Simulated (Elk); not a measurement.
# GaGe (F-43m) in Elk: notebook

Runs on GaGe. Level: LDA. Tasks: equation of state.

Program: Elk 11.2.3 (patched build). These are calculated values, not measurements. Logs are shortened: lines on timing, memory, paths and dates and some standing lists are left out, and cuts for length are marked.

## 1. Starting point

The structure is cubic, space group F-43m (No. 216). The conventional cell has a = 5.796 Å, b = 5.796 Å, c = 5.796 Å, α = 90.00°, β = 90.00°, γ = 90.00°. Ge (site symmetry -43m) is surrounded by 4 Ga at 2.51 Å. Ga (site symmetry -43m) is surrounded by 4 Ge at 2.51 Å.

The cell comes from a database or a generator and needn't be the stable form of this composition.

## 2. Equation of state, LDA, 22.87 Å³/atom (volume scaled by 0.94)

File elk.in:

```
tasks
  0

xctype
  3

rgkmax
  10.0

gmaxvr
  20.0

lmaxapw
  10

lmaxo
  8

nrmtscf
  1.5

nxlo
  2

lorbcnd
  .true.

nempty
  8

epspot
  1e-06

epsengy
  1e-05

maxscl
  120

stype
  3

swidth
  0.001837466

tforce
  .true.

sppath
  './'

avec
  0.00000000000 5.36434235850 5.36434235850
  5.36434235850 0.00000000000 5.36434235850
  5.36434235850 5.36434235850 0.00000000000

atoms
  2
  'Ge.in'
  1
  0.0000000000 0.0000000000 0.0000000000   0.000 0.000 0.000
  'Ga.in'
  1
  0.2500000000 0.2500000000 0.2500000000   0.000 0.000 0.000

ngridk
  8 8 8
```

File Ge.in:

```
 'Ge'                                       : spsymb
 'germanium'                                : spname
  -32.0000                                  : spzn
   132414.6196                              : spmass
  0.353553E-06    2.2200    46.1060    500    : rminsp, rmt, rmaxsp, nrmt
  12                                        : nstsp
   1   0   1   2.00000  T                   : nsp, lsp, ksp, occsp, spcore
   2   0   1   2.00000  T
   2   1   1   2.00000  T
   2   1   2   4.00000  T
   3   0   1   2.00000  T
   3   1   1   2.00000  T
   3   1   2   4.00000  T
   3   2   2   4.00000  F
   3   2   3   6.00000  F
   4   0   1   2.00000  F
   4   1   1   1.00000  F
   4   1   2   1.00000  F
   1                                        : apword
    0.1500   0  F                           : apwe0, apwdm, apwve
   0                                        : nlx
   5                                        : nlorb
   0   2                                    : lorbl, lorbord
    0.1500   0  F                           : lorbe0, lorbdm, lorbve
    0.1500   1  F
   1   2                                    : lorbl, lorbord
    0.1500   0  F                           : lorbe0, lorbdm, lorbve
    0.1500   1  F
   2   2                                    : lorbl, lorbord
    0.1500   0  F                           : lorbe0, lorbdm, lorbve
    0.1500   1  F
   2   2                                    : lorbl, lorbord
    0.1500   0  F                           : lorbe0, lorbdm, lorbve
   -1.0759   0  T
   0   2                                    : lorbl, lorbord
    0.1500   0  F                           : lorbe0, lorbdm, lorbve
   -0.4380   0  T
```

File Ga.in:

```
 'Ga'                                       : spsymb
 'gallium'                                  : spname
  -31.0000                                  : spzn
   127097.2539                              : spmass
  0.359211E-06    2.2200    55.5610    500    : rminsp, rmt, rmaxsp, nrmt
  11                                        : nstsp
   1   0   1   2.00000  T                   : nsp, lsp, ksp, occsp, spcore
   2   0   1   2.00000  T
   2   1   1   2.00000  T
   2   1   2   4.00000  T
   3   0   1   2.00000  T
   3   1   1   2.00000  T
   3   1   2   4.00000  T
   3   2   2   4.00000  F
   3   2   3   6.00000  F
   4   0   1   2.00000  F
   4   1   1   1.00000  F
   1                                        : apword
    0.1500   0  F                           : apwe0, apwdm, apwve
   0                                        : nlx
   4                                        : nlorb
   0   2                                    : lorbl, lorbord
    0.1500   0  F                           : lorbe0, lorbdm, lorbve
    0.1500   1  F
   1   2                                    : lorbl, lorbord
    0.1500   0  F                           : lorbe0, lorbdm, lorbve
    0.1500   1  F
   2   2                                    : lorbl, lorbord
    0.1500   0  F                           : lorbe0, lorbdm, lorbve
    0.1500   1  F
   2   2                                    : lorbl, lorbord
    0.1500   0  F                           : lorbe0, lorbdm, lorbve
   -0.7036   0  T
```

Potentials or basis: APW+lo converged.

Launch:

```sh
$ OMP_NUM_THREADS=2 elk
```

INFO.OUT:

```text
┌─────────────────────────┐
│ Elk code version 11.2.3 │
└─────────────────────────┘

All units are atomic (Hartree, Bohr, etc.)

┌─────────────────────────────────────────────────┐
│ Ground-state run starting from atomic densities │
└─────────────────────────────────────────────────┘

Lattice vectors :
   0.000000000       5.364342359       5.364342359
   5.364342359       0.000000000       5.364342359
   5.364342359       5.364342359       0.000000000

Reciprocal lattice vectors :
 -0.5856435782      0.5856435782      0.5856435782
  0.5856435782     -0.5856435782      0.5856435782
  0.5856435782      0.5856435782     -0.5856435782

Unit cell volume      :    308.7304439
Brillouin zone volume :   0.8034523913

Muffin-tin inner radius fraction :   0.1000000000E-01

Nuclei treated as point charges

Species : 1 (Ge)
 parameters loaded from : Ge.in
 name : germanium
 nuclear charge    :   -32.00000000
 electronic charge :    32.00000000
 atomic mass :    132414.6196
 muffin-tin radius :    2.220000000
 number of radial points in muffin-tin :    749
 inner part over the whole radius :   0.9895645643E-02
 number on inner part of muffin-tin    :    534
 approximate nuclear radius :   0.7637961215E-04
 number of mesh points to nuclear radius :    270
 atomic positions (lattice), magnetic fields (Cartesian) :
  1 :   0.00000000  0.00000000  0.00000000    0.00000000  0.00000000  0.00000000

Species : 2 (Ga)
 parameters loaded from : Ga.in
 name : gallium
 nuclear charge    :   -31.00000000
 electronic charge :    31.00000000
 atomic mass :    127097.2539
 muffin-tin radius :    2.220000000
 number of radial points in muffin-tin :    749
 inner part over the whole radius :   0.9940907109E-02
 number on inner part of muffin-tin    :    534
 approximate nuclear radius :   0.7562051033E-04
 number of mesh points to nuclear radius :    269
 atomic positions (lattice), magnetic fields (Cartesian) :
  1 :   0.25000000  0.25000000  0.25000000    0.00000000  0.00000000  0.00000000

Total number of atoms per unit cell :    2
Total muffin-tin volume :    91.65950938
 ratio of muffin-tin to unit cell volume :   0.2968917099

Spin treatment :
 spin-unpolarised

Number of Bravais lattice symmetries :   48
Number of crystal symmetries         :   24
Crystal has no inversion symmetry
Complex Hermitian eigensolver will be used

k-point grid :      8     8     8
k-point offset :    0.000000000       0.000000000       0.000000000
k-point set is reduced with full crystal symmetry group
[... 91 lines left out ...]
   atom 1                    :    29.33945077     (  0.2079801072E-02)
 total in muffin-tins        :    59.52024441
 total calculated charge     :    62.99697994
 total charge                :    63.00000000
 error                       :   0.3020064100E-02

┌─────────────────┐
│ Loop number : 2 │
└─────────────────┘

Energies :
 Fermi                       :     0.66854132332270E-01
 sum of occupied eigenvalues :     -2326.7841917431
 electron kinetic            :      4116.7359571405
 core electron kinetic       :      3825.9354116070
 Coulomb                     :     -8005.0097047385
 Coulomb potential           :     -6243.6921150898
 nuclear-nuclear             :     -498.28997979174
 electron-nuclear            :     -8779.6479885982
 Madelung                    :     -4883.1636471935
 xc potential                :     -199.82803379377
 exchange                    :     -143.87467483608
 correlation                 :     -5.6431425793067
 electron entropic           :    -0.30725602989434E-03
 total energy                :     -4037.7918722694
[... 9 lines left out ...]
Charges :
 core                        :    36.00000000
 valence                     :    27.00000000
 interstitial                :    3.479663597
 muffin-tins (core leakage)
  species : 1 (Ge)
   atom 1                    :    30.18003581     (  0.9800758459E-03)
  species : 2 (Ga)
   atom 1                    :    29.34030059     (  0.2077933047E-02)
 total in muffin-tins        :    59.52033640
 total calculated charge     :    62.99698212
 total charge                :    63.00000000
 error                       :   0.3017884776E-02

RMS change in Kohn-Sham potential (target) :   0.4202203228E-01 (  0.1000000000E-05)
Absolute change in total energy (target)   :   0.1733830268E-01 (  0.1000000000E-04)

[... 12 loops left out; their totals and residuals stand in TOTENERGY.OUT and RMSDVS.OUT ...]

┌──────────────────┐
│ Loop number : 15 │
└──────────────────┘

Energies :
 Fermi                       :     0.14478228937736
 sum of occupied eigenvalues :     -2322.9746312555
 electron kinetic            :      4118.6432295935
 core electron kinetic       :      3826.3338538120
 Coulomb                     :     -8006.5267441188
 Coulomb potential           :     -6243.4480674209
 nuclear-nuclear             :     -498.28997979174
 electron-nuclear            :     -8782.9981487580
 Madelung                    :     -4884.8027104083
 xc potential                :     -198.16979342812
 exchange                    :     -143.98011840584
 correlation                 :     -5.6452396834546
 electron entropic           :    -0.30509360426146E-03
 total energy                :     -4037.5091777081
[... 9 lines left out ...]
Charges :
 core                        :    36.00000000
 valence                     :    27.00000000
 interstitial                :    3.492669568
 muffin-tins (core leakage)
  species : 1 (Ge)
   atom 1                    :    30.13606128     (  0.9519268811E-03)
  species : 2 (Ga)
   atom 1                    :    29.37126915     (  0.1985708956E-02)
 total in muffin-tins        :    59.50733043
 total calculated charge     :    62.99709921
 total charge                :    63.00000000
 error                       :   0.2900789605E-02

RMS change in Kohn-Sham potential (target) :   0.4910519192E-08 (  0.1000000000E-05)
Absolute change in total energy (target)   :   0.4520257335E-05 (  0.1000000000E-04)

Convergence targets achieved

┌──────────────────┐
│ Loop number : 16 │
└──────────────────┘

Energies :
 Fermi                       :     0.14478228900813
 sum of occupied eigenvalues :     -2322.9746313350
 electron kinetic            :      4118.6432295051
 core electron kinetic       :      3826.3338537589
 Coulomb                     :     -8006.5267440717
 Coulomb potential           :     -6243.4480674260
 nuclear-nuclear             :     -498.28997979174
 electron-nuclear            :     -8782.9981486881
 Madelung                    :     -4884.8027103587
 xc potential                :     -198.16979341406
 exchange                    :     -143.98011840540
 correlation                 :     -5.6452396834347
 electron entropic           :    -0.30509360401879E-03
 total energy                :     -4037.5091777491
[... 9 lines left out ...]
Charges :
 core                        :    36.00000000
 valence                     :    27.00000000
 interstitial                :    3.492669574
 muffin-tins (core leakage)
  species : 1 (Ge)
   atom 1                    :    30.13606128     (  0.9519268753E-03)
  species : 2 (Ga)
   atom 1                    :    29.37126915     (  0.1985708945E-02)
 total in muffin-tins        :    59.50733043
 total calculated charge     :    62.99709921
 total charge                :    63.00000000
 error                       :   0.2900789588E-02

┌──────────────────────────────┐
│ Self-consistent loop stopped │
└──────────────────────────────┘

Warning : core states of species 1 leak from the muffin-tin :   0.9519268753E-03

Warning : core states of species 2 leak from the muffin-tin :   0.1985708945E-02

Wrote STATE.OUT

Forces :
 species :    1 (Ge)
  atom :    1
   Hellmann-Feynman          :     0.00000000    0.00000000   -0.00000000
   IBS                       :    -0.00000000   -0.00000000    0.00000000
   total force               :     0.00000000   -0.00000000   -0.00000000
   total magnitude           :     0.00000000
 species :    2 (Ga)
  atom :    1
   Hellmann-Feynman          :     0.00000000    0.00000000    0.00000000
   IBS                       :    -0.00000000   -0.00000000   -0.00000000
   total force               :    -0.00000000    0.00000000    0.00000000
   total magnitude           :     0.00000000
```

Wall time 2 min (2 threads of Arm Neoverse V2, shared host); peak memory 0.21 GiB.

What came out:

```
Free energy                          : -109866.2217 eV
Band gap on the k mesh               : none (metal or under the smearing width)
Density of states at the Fermi level : 1.07 states/eV per cell
```

Caveat: some core charge leaks from the spheres.

## 3. Equation of state, LDA, 23.36 Å³/atom (volume scaled by 0.96)

elk.in: that of step 2 with these lines changed.

```diff
@@ -52,5 +52,5 @@
 avec
-  0.00000000000 5.36434235850 5.36434235850
-  5.36434235850 0.00000000000 5.36434235850
-  5.36434235850 5.36434235850 0.00000000000
+  0.00000000000 5.40212066204 5.40212066204
+  5.40212066204 0.00000000000 5.40212066204
+  5.40212066204 5.40212066204 0.00000000000
```

Ge.in is that of step 2.

Ga.in is that of step 2.

Potentials or basis: APW+lo converged.

Launch:

```sh
$ OMP_NUM_THREADS=2 elk
```

Run time: 2.1 min. Hardware: 2 threads of Arm Neoverse V2, shared host; peak memory 0.22 GiB.

The run converged. Its results:

* Free energy: -109866.2114 eV
* Band gap on the k mesh: none (metal or under the smearing width)
* Density of states at the Fermi level: 1.08 states/eV per cell

Caveat: some core charge leaks from the spheres.

## 4. Equation of state, LDA, 23.85 Å³/atom (volume scaled by 0.98)

elk.in: that of step 3 with these lines changed.

```diff
@@ -52,5 +52,5 @@
 avec
-  0.00000000000 5.40212066204 5.40212066204
-  5.40212066204 0.00000000000 5.40212066204
-  5.40212066204 5.40212066204 0.00000000000
+  0.00000000000 5.43937784393 5.43937784393
+  5.43937784393 0.00000000000 5.43937784393
+  5.43937784393 5.43937784393 0.00000000000
```

Ge.in is that of step 3.

Ga.in is that of step 3.

Launch:

```sh
$ OMP_NUM_THREADS=2 elk
```

It took 2.2 min on 2 threads of Arm Neoverse V2, shared host; peak memory 0.22 GiB.

Results (log left out):

```yaml
Free_energy: -109866.1949 eV
Band_gap_on_the_k_mesh: none (metal or under the smearing width)
Density_of_states_at_the_Fermi_level: 1.08 states/eV per cell
```

Caveat: some core charge leaks from the spheres.

## 5. Equation of state, LDA, 24.33 Å³/atom

elk.in: that of step 4 with these lines changed.

```diff
@@ -52,5 +52,5 @@
 avec
-  0.00000000000 5.43937784393 5.43937784393
-  5.43937784393 0.00000000000 5.43937784393
-  5.43937784393 5.43937784393 0.00000000000
+  0.00000000000 5.47613151189 5.47613151189
+  5.47613151189 0.00000000000 5.47613151189
+  5.47613151189 5.47613151189 0.00000000000
```

Ge.in is that of step 4.

Ga.in is that of step 4.

Launch:

```sh
$ OMP_NUM_THREADS=2 elk
```

It took 2.3 min on 2 threads of Arm Neoverse V2, shared host; peak memory 0.23 GiB.

It converged, with:

| Item | Value |
| --- | --- |
| Free energy | -109866.1727 eV |
| Band gap on the k mesh | none (metal or under the smearing width) |
| Density of states at the Fermi level | 1.09 states/eV per cell |

Caveat: some core charge leaks from the spheres.

## 6. Equation of state, LDA, 24.82 Å³/atom (volume scaled by 1.02)

elk.in: that of step 5 with these lines changed.

```diff
@@ -52,5 +52,5 @@
 avec
-  0.00000000000 5.47613151189 5.47613151189
-  5.47613151189 0.00000000000 5.47613151189
-  5.47613151189 5.47613151189 0.00000000000
+  0.00000000000 5.51239834048 5.51239834048
+  5.51239834048 0.00000000000 5.51239834048
+  5.51239834048 5.51239834048 0.00000000000
```

Ge.in is that of step 5.

Ga.in is that of step 5.

Potentials or basis: APW+lo converged.

Launch:

```sh
$ OMP_NUM_THREADS=2 elk
```

It took 2.4 min on 2 threads of Arm Neoverse V2, shared host; peak memory 0.23 GiB.

Results (log left out):

| Item | Value |
| --- | --- |
| Free energy | -109866.1455 eV |
| Band gap on the k mesh | none (metal or under the smearing width) |
| Density of states at the Fermi level | 1.10 states/eV per cell |

Caveat: some core charge leaks from the spheres.

## 7. Equation of state, LDA, 25.31 Å³/atom (volume scaled by 1.04)

elk.in: that of step 6 with these lines changed.

```diff
@@ -52,5 +52,5 @@
 avec
-  0.00000000000 5.51239834048 5.51239834048
-  5.51239834048 0.00000000000 5.51239834048
-  5.51239834048 5.51239834048 0.00000000000
+  0.00000000000 5.54819413782 5.54819413782
+  5.54819413782 0.00000000000 5.54819413782
+  5.54819413782 5.54819413782 0.00000000000
```

Ge.in is that of step 6.

Ga.in is that of step 6.

Launch:

```sh
$ OMP_NUM_THREADS=2 elk
```

Wall time 2.4 min (2 threads of Arm Neoverse V2, shared host); peak memory 0.23 GiB.

It converged, with:

```yaml
Free_energy: -109866.1139 eV
Band_gap_on_the_k_mesh: none (metal or under the smearing width)
Density_of_states_at_the_Fermi_level: 1.12 states/eV per cell
```

Caveat: some core charge leaks from the spheres.

## 8. Equation of state, LDA, 25.79 Å³/atom (volume scaled by 1.06)

elk.in: that of step 7 with these lines changed.

```diff
@@ -52,5 +52,5 @@
 avec
-  0.00000000000 5.54819413782 5.54819413782
-  5.54819413782 0.00000000000 5.54819413782
-  5.54819413782 5.54819413782 0.00000000000
+  0.00000000000 5.58353390683 5.58353390683
+  5.58353390683 0.00000000000 5.58353390683
+  5.58353390683 5.58353390683 0.00000000000
```

Ge.in is that of step 7.

Ga.in is that of step 7.

Launch:

```sh
$ OMP_NUM_THREADS=2 elk
```

Run time: 2.5 min. Hardware: 2 threads of Arm Neoverse V2, shared host; peak memory 0.23 GiB.

It converged, with:

```yaml
Free_energy: -109866.0786 eV
Band_gap_on_the_k_mesh: none (metal or under the smearing width)
Density_of_states_at_the_Fermi_level: 1.13 states/eV per cell
```

Caveat: some core charge leaks from the spheres.

## 9. Equation of state, LDA

Potentials or basis: APW+lo converged.

This step only gathers the single runs of the series.

Results:

```
Equilibrium volume : 22.45 Å³/atom (rough: see the caveat)
Bulk modulus       : 61 GPa (rough)
```

Energy against volume, from the lowest point:
```tsv
volume (Å³/atom)	energy (meV/atom)
22.875	0.00
23.361	5.13
23.848	13.39
24.335	24.50
24.821	38.09
25.308	53.88
25.795	71.54
```

Caveat: the minimum lies near or beyond the end of the volumes run.
